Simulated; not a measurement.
# H7NOSSi2: single points with varied inputs

How do the results and run time of H7NOSSi2 respond when the settings are drawn wide?

Method: the settings change from run to run; program: unnamed code, Gaussian basis.

### 1 The relaxed structure

An earlier PBE0-D4 in a triple-zeta def2 set relaxation fixed the geometry.

SMILES `N[SiH](O)S[SiH3]`, 12 atoms, charge 0, spin multiplicity 1.

Atoms are counted from 1 here; the program's logs count them from 0.

Bond lengths: N1–Si2 1.702 Å, N1–H6 1.007 Å, N1–H7 1.007 Å, Si2–O3 1.644 Å, Si2–S4 2.130 Å, Si2–H8 1.483 Å, O3–H9 0.960 Å, S4–Si5 2.140 Å, Si5–H10 1.485 Å, Si5–H11 1.482 Å, Si5–H12 1.485 Å. Angles: Si2–N1–H6 121.7°, Si2–N1–H7 119.8°, H6–N1–H7 111.8°, N1–Si2–O3 112.5°, N1–Si2–S4 112.3°, N1–Si2–H8 105.7°, O3–Si2–S4 103.9°, O3–Si2–H8 111.5°, S4–Si2–H8 111.2°, Si2–O3–H9 116.5°, Si2–S4–Si5 98.4°, S4–Si5–H10 110.6°, S4–Si5–H11 112.0°, S4–Si5–H12 105.8°, H10–Si5–H11 109.8°, H10–Si5–H12 109.4°, H11–Si5–H12 109.2°.

### 2 r2SCAN/cc-pVTZ

This run has unrestricted orbitals, atoms shaken by 0.15 Å, D3(BJ) dispersion.

in.yaml

```yaml
crystal:
  periodic: [false, false, false]
  atoms:
    - {symbol: N, position_ang: [-2.081202, -0.662397, 0.591921]}
    - {symbol: Si, position_ang: [-0.730630, -0.588313, 0.025372]}
    - {symbol: O, position_ang: [0.342613, -0.104805, 1.659541]}
    - {symbol: S, position_ang: [-0.319401, 0.964167, -1.329167]}
    - {symbol: Si, position_ang: [2.036692, 1.242301, -0.964712]}
    - {symbol: H, position_ang: [-2.951878, 0.288877, 1.078882]}
    - {symbol: H, position_ang: [-2.813830, -1.522089, 0.113774]}
    - {symbol: H, position_ang: [-0.253082, -1.943191, -0.381404]}
    - {symbol: H, position_ang: [0.277026, -0.823946, 2.326516]}
    - {symbol: H, position_ang: [2.535692, -0.353328, -0.980380]}
    - {symbol: H, position_ang: [1.987835, 1.760878, 0.221944]}
    - {symbol: H, position_ang: [2.412398, 1.636972, -2.293369]}
basis:
  gaussian: {orbitals: cc-pVTZ}
magnetization: {spin_polarized: true, initial_magnetization: 0}
hamiltonian: {xc: {name: r2SCAN}, dispersion: d3bj}
```

Command:

```sh
$ dft run in.yaml --threads 4 --pin off --events-out ev --progress --plain --max-ram 10444MiB
```

What it wrote:

```text
Warning: the engine holds no damping parameters fitted to this dispersion correction and functional, so the run takes those fitted to r2scan beside the three-body term, which d3bj leaves out (hamiltonian.dispersion, under Limitations)
Functional definition: r2SCAN
  name "r2SCAN"
  cite "Furness, Kaplan, Ning, Perdew & Sun, J. Phys. Chem. Lett. 11, 8208 (2020) doi:10.1021/acs.jpclett.0c02405"
  cite "Furness, Kaplan, Ning, Perdew & Sun, J. Phys. Chem. Lett. 11, 9248 (2020) doi:10.1021/acs.jpclett.0c03077"
  parent r2scan
  parameter k0 = 0.174
  parameter k1 = 0.065
  parameter a1 = 4.9479
  exchange = r2scan_x(k0 = k0, k1 = k1, a1 = a1)
  correlation = r2scan_c
1580 factors; their error is unknown
mean field evaluation 1: about -30223.8880 eV, gradient 6.1e1 eV
mean field evaluation 2: about -30030.9065 eV, gradient 1.6e2 eV
mean field evaluation 4: about -30237.0518 eV, gradient 1.4e1 eV
mean field evaluation 8: about -30238.1428 eV, gradient 3.8e-1 eV
mean field evaluation 16: about -30238.0723 eV, gradient 9.0e-4 eV
mean field -30238.07229040 eV, -1111.2286605707 hartree, gradient 3.6e-5 eV, S^2 0.000000; 0 other end points of the search recorded, 0 dependent functions left out
reference -30238.07230736 eV, -1111.2286611939 hartree; 33, 33 occupied and 227, 227 virtual orbitals, 1580 factors
Total energy: -30238.16829221 eV, -1111.2321885721 hartree
```

Run time: 10 s. Hardware: 4 threads of Arm Neoverse V2, shared host; peak memory 0.52 GiB.

⟨S²⟩ 0.000.

### 3 HSE06/def2-mTZVPP

Options: charge -1, multiplicity 2, finite nuclei.

in.yaml

```yaml
crystal:
  periodic: [false, false, false]
  atoms:
    - {symbol: N, position_ang: [-2.292152, -0.698398, 0.657900]}
    - {symbol: Si, position_ang: [-0.657050, -0.606441, 0.194777]}
    - {symbol: O, position_ang: [0.327317, -0.188778, 1.443436]}
    - {symbol: S, position_ang: [-0.313561, 0.914465, -1.256488]}
    - {symbol: Si, position_ang: [1.807131, 1.092585, -1.027526]}
    - {symbol: H, position_ang: [-2.809681, 0.118690, 0.939536]}
    - {symbol: H, position_ang: [-2.889606, -1.397180, 0.247705]}
    - {symbol: H, position_ang: [-0.314837, -1.946158, -0.341926]}
    - {symbol: H, position_ang: [0.321976, -0.771244, 2.205919]}
    - {symbol: H, position_ang: [2.432366, -0.247867, -0.896280]}
    - {symbol: H, position_ang: [2.171440, 1.932113, 0.137659]}
    - {symbol: H, position_ang: [2.293655, 1.743009, -2.270714]}
basis:
  gaussian: {orbitals: def2-mTZVPP, nuclear_model: gaussian}
total_charge: -1
magnetization: {spin_polarized: true, initial_magnetization: 1}
hamiltonian: {xc: {name: HSE06}}
```

The command is unchanged.

What it wrote, shortened:

```text
Functional definition: HSE06
  name "HSE06"
  cite "Heyd, Scuseria & Ernzerhof, J. Chem. Phys. 118, 8207 (2003) doi:10.1063/1.1564060"
  cite "Krukau, Vydrov, Izmaylov & Scuseria, J. Chem. Phys. 125, 224106 (2006) doi:10.1063/1.2404663"
  cite "Heyd & Scuseria, J. Chem. Phys. 120, 7274 (2004) doi:10.1063/1.1668634"
  cite "Ernzerhof & Perdew, J. Chem. Phys. 109, 3313 (1998) doi:10.1063/1.476928"
  cite "Perdew, Burke & Ernzerhof, Phys. Rev. Lett. 77, 3865 (1996) doi:10.1103/PhysRevLett.77.3865"
  parent pbe
[...]
  # The whole range is PBE's own exchange, as in plane waves. The composition of these papers is wPBEh.
[...]
1481 factors; their error is unknown
139 factors; integrals over basis functions are off by at most 4.3e-7 eV
[...]
mean field -30230.27573020 eV, -1110.9421422681 hartree, gradient 1.2e-5 eV, S^2 0.752077; 7 other end points of the search recorded, 0 dependent functions left out
reference -30230.27578426 eV, -1110.9421442547 hartree; 34, 33 occupied and 130, 131 virtual orbitals, 1481 factors
Total energy: -30230.27578426 eV, -1110.9421442547 hartree
```

Wall time 10 s (4 threads of Arm Neoverse V2, shared host); peak memory 0.77 GiB.

⟨S²⟩ 0.752.

### 4 wB97X-V/aug-pcseg-2

This run has charge -1, multiplicity 2, atoms shaken by 0.15 Å, a point charge of 1.00 e beside it.

in.yaml

```yaml
crystal:
  periodic: [false, false, false]
  atoms:
    - {symbol: N, position_ang: [-2.189023, -0.747044, 0.410200]}
    - {symbol: Si, position_ang: [-0.852930, -0.711624, 0.259100]}
    - {symbol: O, position_ang: [0.334737, -0.042949, 1.175978]}
    - {symbol: S, position_ang: [-0.823966, 0.846466, -1.472412]}
    - {symbol: Si, position_ang: [1.858299, 1.155949, -1.120999]}
    - {symbol: H, position_ang: [-2.903233, 0.069524, 1.099467]}
    - {symbol: H, position_ang: [-2.736446, -1.312345, 0.369374]}
    - {symbol: H, position_ang: [-0.209863, -1.643689, -0.338048]}
    - {symbol: H, position_ang: [0.385499, -0.910690, 2.071829]}
    - {symbol: H, position_ang: [2.724059, 0.102455, -0.668363]}
    - {symbol: H, position_ang: [2.166850, 2.025662, 0.025976]}
    - {symbol: H, position_ang: [2.157979, 1.783078, -1.942521]}
basis:
  gaussian: {orbitals: aug-pcseg-2, point_charges: [{charge: 1.00, position_ang: [6.909, -0.677, -0.437]}]}
total_charge: -1
magnetization: {spin_polarized: true, initial_magnetization: 1}
hamiltonian: {xc: {name: wB97X-V}}
output: {forces: true}
```

Launched as before.

What it wrote:

```text
Functional definition: wB97X-V
  name "wB97X-V"
  cite "Mardirossian & Head-Gordon, Phys. Chem. Chem. Phys. 16, 9904 (2014) doi:10.1039/C3CP54374A"
  cite "Becke, J. Chem. Phys. 107, 8554 (1997) doi:10.1063/1.475007"
  cite "Vydrov & Van Voorhis, J. Chem. Phys. 133, 244103 (2010) doi:10.1063/1.3521275"
  parameter omega = 0.3/bohr
  parameter cx = 0.167
  parameter cx1 = 0.603
  parameter cx2 = 1.194
  parameter css0 = 0.556
  parameter css1 = -0.257
  parameter cos0 = 1.219
  parameter cos1 = -1.850
  parameter b = 6.0
  parameter c = 0.01
  exchange = spin_sum(e_x_unif_sr(omega)*poly(b97_u_x, 1 - cx, cx1, cx2)) + cx*exact_x_sr(omega) + exact_x_lr(omega)
  correlation = spin_sum(e_c_pw_same_spin*poly(b97_u_same, css0, css1))
      + integral(e_c_pw_opposite_spin*poly(b97_u_opposite, cos0, cos1)) + vv10(b, c)
1823 factors; their error is unknown
743 factors; integrals over basis functions are off by at most 3.0e-5 eV
mean field evaluation 1: about -30228.6657 eV, gradient 3.8e1 eV
mean field evaluation 2: about -30230.5384 eV, gradient 3.3e1 eV
mean field evaluation 4: about -30234.3128 eV, gradient 2.3e0 eV
mean field evaluation 8: about -30234.4955 eV, gradient 1.8e-1 eV
mean field evaluation 16: about -30234.5431 eV, gradient 5.0e-3 eV
a density is far from that of the atoms, so the factors are made again for it
2669 factors; integrals over basis functions are off by at most 1.1e-3 eV
784 factors; integrals over basis functions are off by at most 3.0e-5 eV
mean field evaluation 32: about -30234.5424 eV, gradient 2.7e-5 eV
mean field -30234.54242765 eV, -1111.0989405071 hartree, gradient 2.7e-5 eV, S^2 0.750032; 0 other end points of the search recorded, 0 dependent functions left out
the calculation of the forces begins
reference -30234.54243198 eV, -1111.0989406665 hartree; 34, 33 occupied and 369, 370 virtual orbitals, 2669 factors
Total energy: -30234.54243198 eV, -1111.0989406665 hartree
Atom 0 at    -2.189023    -0.747044     0.410200 Å, force   -15.718455    16.263832     9.595808 eV/Å
Atom 1 at    -0.852930    -0.711624     0.259100 Å, force    24.287753     7.807675    -4.976761 eV/Å
Atom 2 at     0.334737    -0.042949     1.175978 Å, force    -0.099543    -4.198787     5.579754 eV/Å
Atom 3 at    -0.823966     0.846466    -1.472412 Å, force     3.935357    -0.402949     1.373408 eV/Å
Atom 4 at     1.858299     1.155949    -1.120999 Å, force    -8.451006   -10.195689    15.044582 eV/Å
Atom 5 at    -2.903233     0.069524     1.099467 Å, force     3.505061    -2.814442    -3.096745 eV/Å
Atom 6 at    -2.736446    -1.312345     0.369374 Å, force   -14.542721   -15.698001    -1.689786 eV/Å
Atom 7 at    -0.209863    -1.643689    -0.338048 Å, force     2.069588    -5.165028    -2.314423 eV/Å
Atom 8 at     0.385499    -0.910690     2.071829 Å, force     0.191989     4.181658    -3.888402 eV/Å
Atom 9 at     2.724059     0.102455    -0.668363 Å, force     1.216756    -1.047291    -0.530281 eV/Å
Atom 10 at     2.166850     2.025662     0.025976 Å, force    -0.494948     0.384351     0.397392 eV/Å
Atom 11 at     2.157979     1.783078    -1.942521 Å, force     5.501973    10.748342   -15.530835 eV/Å
Dipole moment:    -6.339988     0.088060     0.964247 e Å
```

Wall time 3.3 min (4 threads of Arm Neoverse V2, shared host); peak memory 4.2 GiB.

Largest force 25.993 eV/Å, ⟨S²⟩ 0.750.

### 5 LC-wPBE/cc-pVDZ

Options: charge -1, multiplicity 2, density fitting with def2-universal-jkfit.

in.yaml

```yaml
crystal:
  periodic: [false, false, false]
  atoms:
    - {symbol: N, position_ang: [-2.292152, -0.698398, 0.657900]}
    - {symbol: Si, position_ang: [-0.657050, -0.606441, 0.194777]}
    - {symbol: O, position_ang: [0.327317, -0.188778, 1.443436]}
    - {symbol: S, position_ang: [-0.313561, 0.914465, -1.256488]}
    - {symbol: Si, position_ang: [1.807131, 1.092585, -1.027526]}
    - {symbol: H, position_ang: [-2.809681, 0.118690, 0.939536]}
    - {symbol: H, position_ang: [-2.889606, -1.397180, 0.247705]}
    - {symbol: H, position_ang: [-0.314837, -1.946158, -0.341926]}
    - {symbol: H, position_ang: [0.321976, -0.771244, 2.205919]}
    - {symbol: H, position_ang: [2.432366, -0.247867, -0.896280]}
    - {symbol: H, position_ang: [2.171440, 1.932113, 0.137659]}
    - {symbol: H, position_ang: [2.293655, 1.743009, -2.270714]}
basis:
  gaussian: {orbitals: cc-pVDZ, fitting: {mean_field: def2-universal-jkfit}}
total_charge: -1
magnetization: {spin_polarized: true, initial_magnetization: 1}
hamiltonian: {xc: {name: LC-wPBE}}
output: {forces: true}
```

Same command.

What it wrote, shortened:

```text
Functional definition: LC-wPBE
  name "LC-wPBE"
  cite "Vydrov & Scuseria, J. Chem. Phys. 125, 234109 (2006) doi:10.1063/1.2409292"
  cite "Heyd & Scuseria, J. Chem. Phys. 120, 7274 (2004) doi:10.1063/1.1668634"
  cite "Ernzerhof & Perdew, J. Chem. Phys. 109, 3313 (1998) doi:10.1063/1.476928"
  cite "Perdew, Burke & Ernzerhof, Phys. Rev. Lett. 77, 3865 (1996) doi:10.1103/PhysRevLett.77.3865"
  parent pbe
[...]
664 factors; integrals over basis functions are off by at most 3.3e-1 eV
664 factors; integrals over basis functions are off by at most 3.3e-6 eV
[...]
mean field -30232.10183988 eV, -1111.0092505611 hartree, gradient 2.0e-5 eV, S^2 0.756545; 6 other end points of the search recorded, 0 dependent functions left out
[...]
reference -30232.10183989 eV, -1111.0092505614 hartree; 34, 33 occupied and 83, 84 virtual orbitals, 664 factors
[...]
Atom 2 at     0.327317    -0.188778     1.443436 Å, force     0.682509     0.237772     1.283462 eV/Å
Atom 3 at    -0.313561     0.914465    -1.256488 Å, force    -4.278703    -1.089391     0.009480 eV/Å
Atom 4 at     1.807131     1.092585    -1.027526 Å, force     4.354587     0.781900     0.320879 eV/Å
Atom 5 at    -2.809681     0.118690     0.939536 Å, force    -0.043369     0.277583    -0.129627 eV/Å
Atom 6 at    -2.889606    -1.397180     0.247705 Å, force    -0.164878    -0.143693    -0.168716 eV/Å
Atom 7 at    -0.314837    -1.946158    -0.341926 Å, force    -0.012695    -0.469349     0.127318 eV/Å
Atom 8 at     0.321976    -0.771244     2.205919 Å, force    -0.006625    -0.164005     0.109419 eV/Å
Atom 9 at     2.432366    -0.247867    -0.896280 Å, force    -0.051551    -0.350432     0.005042 eV/Å
Atom 10 at     2.171440     1.932113     0.137659 Å, force     0.154315     0.186975     0.240462 eV/Å
Atom 11 at     2.293655     1.743009    -2.270714 Å, force     0.149785     0.134537    -0.289266 eV/Å
Dipole moment:    -1.434368    -0.913336     0.926229 e Å
```

Wall time 4.9 s (4 threads of Arm Neoverse V2, shared host); peak memory 0.39 GiB.

Largest force 4.436 eV/Å, ⟨S²⟩ 0.757.

### 6 r2SCAN0/def2-mTZVPP

Options: atoms shaken by 0.03 Å.

in.yaml

```yaml
crystal:
  periodic: [false, false, false]
  atoms:
    - {symbol: N, position_ang: [-2.278015, -0.669988, 0.671843]}
    - {symbol: Si, position_ang: [-0.687583, -0.556774, 0.213932]}
    - {symbol: O, position_ang: [0.352838, -0.209141, 1.463867]}
    - {symbol: S, position_ang: [-0.294037, 0.915846, -1.236289]}
    - {symbol: Si, position_ang: [1.814921, 1.077033, -1.026099]}
    - {symbol: H, position_ang: [-2.745805, 0.103722, 0.937614]}
    - {symbol: H, position_ang: [-2.863568, -1.386341, 0.282520]}
    - {symbol: H, position_ang: [-0.395956, -1.935240, -0.323639]}
    - {symbol: H, position_ang: [0.312322, -0.827498, 2.187489]}
    - {symbol: H, position_ang: [2.442907, -0.198129, -0.869916]}
    - {symbol: H, position_ang: [2.154158, 1.935344, 0.131881]}
    - {symbol: H, position_ang: [2.331878, 1.770232, -2.252668]}
basis:
  gaussian: {orbitals: def2-mTZVPP}
hamiltonian: {xc: {name: r2SCAN0}}
output: {forces: true}
```

The command is unchanged.

What it wrote, shortened:

```text
Functional definition: r2SCAN0
  name "r2SCAN0"
  cite "Bursch, Neugebauer, Ehlert & Grimme, J. Chem. Phys. 156, 134105 (2022) doi:10.1063/5.0086040"
  cite "Furness, Kaplan, Ning, Perdew & Sun, J. Phys. Chem. Lett. 11, 8208 (2020) doi:10.1021/acs.jpclett.0c02405"
  cite "Furness, Kaplan, Ning, Perdew & Sun, J. Phys. Chem. Lett. 11, 9248 (2020) doi:10.1021/acs.jpclett.0c03077"
  parent r2scan
[...]
1510 factors; integrals over basis functions are off by at most 1.4e-3 eV
[...]
mean field -30242.39456674 eV, -1111.3875012964 hartree, gradient 4.6e-5 eV, S^2 0.000000; 0 other end points of the search recorded, 0 dependent functions left out
[...]
reference -30242.39457659 eV, -1111.3875016583 hartree; 33, 33 occupied and 131, 131 virtual orbitals, 1510 factors
Total energy: -30242.39457659 eV, -1111.3875016583 hartree
[...]
Atom 2 at     0.352838    -0.209141     1.463867 Å, force    -0.453413     0.116747    -0.568756 eV/Å
Atom 3 at    -0.294037     0.915846    -1.236289 Å, force    -0.311651     0.331726    -0.366495 eV/Å
Atom 4 at     1.814921     1.077033    -1.026099 Å, force     0.179459     1.303623    -0.065822 eV/Å
Atom 5 at    -2.745805     0.103722     0.937614 Å, force    -2.068876     2.788269     1.051733 eV/Å
Atom 6 at    -2.863568    -1.386341     0.282520 Å, force    -0.010009     0.097021     0.048451 eV/Å
Atom 7 at    -0.395956    -1.935240    -0.323639 Å, force     0.025090     0.502977     0.130887 eV/Å
Atom 8 at     0.312322    -0.827498     2.187489 Å, force     0.045879    -0.111642     0.207945 eV/Å
Atom 9 at     2.442907    -0.198129    -0.869916 Å, force     0.361788    -0.886477     0.028981 eV/Å
Atom 10 at     2.154158     1.935344     0.131881 Å, force    -0.016830    -0.084266    -0.062466 eV/Å
Atom 11 at     2.331878     1.770232    -2.252668 Å, force    -0.221088    -0.274202     0.246883 eV/Å
Dipole moment:    -0.302477    -0.296191     0.268199 e Å
```

Run time: 4.2 s. Hardware: 4 threads of Arm Neoverse V2, shared host; peak memory 0.46 GiB.

Largest force 3.628 eV/Å, dipole 2.41 D.

### 7 HSE06/def2-mTZVP

Options: a point charge of 1.00 e beside it, high accuracy.

in.yaml

```yaml
crystal:
  periodic: [false, false, false]
  atoms:
    - {symbol: N, position_ang: [-2.292152, -0.698398, 0.657900]}
    - {symbol: Si, position_ang: [-0.657050, -0.606441, 0.194777]}
    - {symbol: O, position_ang: [0.327317, -0.188778, 1.443436]}
    - {symbol: S, position_ang: [-0.313561, 0.914465, -1.256488]}
    - {symbol: Si, position_ang: [1.807131, 1.092585, -1.027526]}
    - {symbol: H, position_ang: [-2.809681, 0.118690, 0.939536]}
    - {symbol: H, position_ang: [-2.889606, -1.397180, 0.247705]}
    - {symbol: H, position_ang: [-0.314837, -1.946158, -0.341926]}
    - {symbol: H, position_ang: [0.321976, -0.771244, 2.205919]}
    - {symbol: H, position_ang: [2.432366, -0.247867, -0.896280]}
    - {symbol: H, position_ang: [2.171440, 1.932113, 0.137659]}
    - {symbol: H, position_ang: [2.293655, 1.743009, -2.270714]}
basis:
  gaussian: {orbitals: def2-mTZVP, point_charges: [{charge: 1.00, position_ang: [7.396, -0.323, 0.209]}]}
hamiltonian: {xc: {name: HSE06}}
accuracy: high
```

Same command.

What it wrote, shortened:

```text
Functional definition: HSE06
  name "HSE06"
  cite "Heyd, Scuseria & Ernzerhof, J. Chem. Phys. 118, 8207 (2003) doi:10.1063/1.1564060"
  cite "Krukau, Vydrov, Izmaylov & Scuseria, J. Chem. Phys. 125, 224106 (2006) doi:10.1063/1.2404663"
  cite "Heyd & Scuseria, J. Chem. Phys. 120, 7274 (2004) doi:10.1063/1.1668634"
  cite "Ernzerhof & Perdew, J. Chem. Phys. 109, 3313 (1998) doi:10.1063/1.476928"
  cite "Perdew, Burke & Ernzerhof, Phys. Rev. Lett. 77, 3865 (1996) doi:10.1103/PhysRevLett.77.3865"
  parent pbe
[...]
  # The whole range is PBE's own exchange, as in plane waves. The composition of these papers is wPBEh.
[...]
2649 factors; integrals over basis functions are off by at most 1.5e-8 eV
139 factors; integrals over basis functions are off by at most 2.5e-9 eV
[...]
mean field -30231.62993252 eV, -1110.9919082853 hartree, gradient 3.0e-8 eV, S^2 0.000000; 0 other end points of the search recorded, 0 dependent functions left out
reference -30231.62993713 eV, -1110.9919084547 hartree; 33, 33 occupied and 97, 97 virtual orbitals, 2649 factors
Total energy: -30231.62993713 eV, -1110.9919084547 hartree
```

Run time: 5.5 s. Hardware: 4 threads of Arm Neoverse V2, shared host; peak memory 0.66 GiB.

### 8 RPBE/def2-mTZVPP

This run has finite nuclei, D3(BJ) with three-body dispersion.

Changes to in.yaml since step 7:

```diff
@@ -16,4 +16,4 @@
 basis:
-  gaussian: {orbitals: def2-mTZVP, point_charges: [{charge: 1.00, position_ang: [7.396, -0.323, 0.209]}]}
-hamiltonian: {xc: {name: HSE06}}
-accuracy: high
+  gaussian: {orbitals: def2-mTZVPP, nuclear_model: gaussian}
+hamiltonian: {xc: {name: RPBE}, dispersion: d3bjatm}
+output: {forces: true}
```

Same command.

What it wrote, shortened:

```text
Functional definition: RPBE
  name "RPBE"
  cite "Hammer, Hansen & Nørskov, Phys. Rev. B 59, 7413 (1999) doi:10.1103/PhysRevB.59.7413"
  cite "Perdew, Burke & Ernzerhof, Phys. Rev. Lett. 77, 3865 (1996) doi:10.1103/PhysRevLett.77.3865"
[...]
1447 factors; their error is unknown
[...]
mean field -30244.35946246 eV, -1111.4597098822 hartree, gradient 6.7e-5 eV, S^2 0.000000; 0 other end points of the search recorded, 0 dependent functions left out
[...]
reference -30244.35950499 eV, -1111.4597114453 hartree; 33, 33 occupied and 131, 131 virtual orbitals, 1447 factors
Total energy: -30246.31679240 eV, -1111.5316404308 hartree
Atom 0 at    -2.292152    -0.698398     0.657900 Å, force    -0.160318    -0.092645     0.280336 eV/Å
Atom 1 at    -0.657050    -0.606441     0.194777 Å, force     0.143609    -0.255211    -0.643879 eV/Å
Atom 2 at     0.327317    -0.188778     1.443436 Å, force     0.558130     0.632743     0.229556 eV/Å
Atom 3 at    -0.313561     0.914465    -1.256488 Å, force    -0.253275     0.204445    -0.226084 eV/Å
Atom 4 at     1.807131     1.092585    -1.027526 Å, force     0.021827    -0.095928     0.099193 eV/Å
Atom 5 at    -2.809681     0.118690     0.939536 Å, force    -0.203962     0.325626     0.077209 eV/Å
Atom 6 at    -2.889606    -1.397180     0.247705 Å, force    -0.244899    -0.264803    -0.186118 eV/Å
Atom 7 at    -0.314837    -1.946158    -0.341926 Å, force     0.011933    -0.128203    -0.063225 eV/Å
Atom 8 at     0.321976    -0.771244     2.205919 Å, force    -0.016239    -0.356377     0.432179 eV/Å
Atom 9 at     2.432366    -0.247867    -0.896280 Å, force     0.055439    -0.134615     0.014887 eV/Å
Atom 10 at     2.171440     1.932113     0.137659 Å, force     0.038013     0.090941     0.125520 eV/Å
Atom 11 at     2.293655     1.743009    -2.270714 Å, force     0.049742     0.074028    -0.139575 eV/Å
Dipole moment:    -0.262990    -0.286974     0.300103 e Å
```

Run time: 1.6 s. Hardware: 4 threads of Arm Neoverse V2, shared host.

Largest force 0.874 eV/Å, dipole 2.36 D.

(Part 1 of 2 ends here.)
